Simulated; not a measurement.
# AlInSb2 (R3m): equation of state

Aim: energy against volume of AlInSb2 in PBEsol, for its equilibrium volume and stiffness.

Program: an electronic-structure code. These are calculated values, not measurements. Logs are shortened: lines on timing, memory, paths and dates and some standing lists are left out, and cuts for length are marked.

### 1 The structure

Symmetry: R3m, No. 160, trigonal system. The conventional cell has a = 4.552 Å, b = 4.552 Å, c = 22.209 Å, α = 90.00°, β = 90.00°, γ = 120.00°. Sb (site symmetry 3m) is surrounded by 3 Al at 2.75 Å and 1 In at 2.87 Å. Sb (site symmetry 3m) has 1 Al at 2.68 Å and 3 In at 2.82 Å as nearest neighbours. In (site symmetry 3m) is surrounded by 4 Sb at 2.82 to 2.87 Å. Al (site symmetry 3m) has 4 Sb at 2.68 to 2.75 Å as nearest neighbours.

The cell comes from a database or a generator and needn't be the stable form of this composition.

### 2 Equation of state, PBEsol

Potentials or basis: all-electron LAPW, scalar-relativistic.

This step only gathers the single runs of the series.

Results:

```
Equilibrium volume                        : 31.78 Å³/atom
Bulk modulus at fixed shape and positions : 48 GPa
Pressure derivative of the bulk modulus   : 4.9
```

Energy against volume, from the lowest point:
```
volume (Å³/atom)  energy (meV/atom)
          31.225               1.47
          31.889               0.00
          32.553               2.61
          33.218               8.85
          33.882              18.25
          34.546              30.45
          35.211              45.19
```

Caveat: the cell was scaled at fixed shape and fractional positions, which overstates the stiffness of a crystal with free parameters, most of all of layers and chains. Spin-orbit coupling is left out, which matters for the levels of Sb.

Timing: the PBEsol equation of state behind this (4 atoms in its input) needed 3.7 min on 2 threads of Intel Xeon Platinum 8559C (Emerald Rapids). The host was shared with other jobs. The program was a development build.
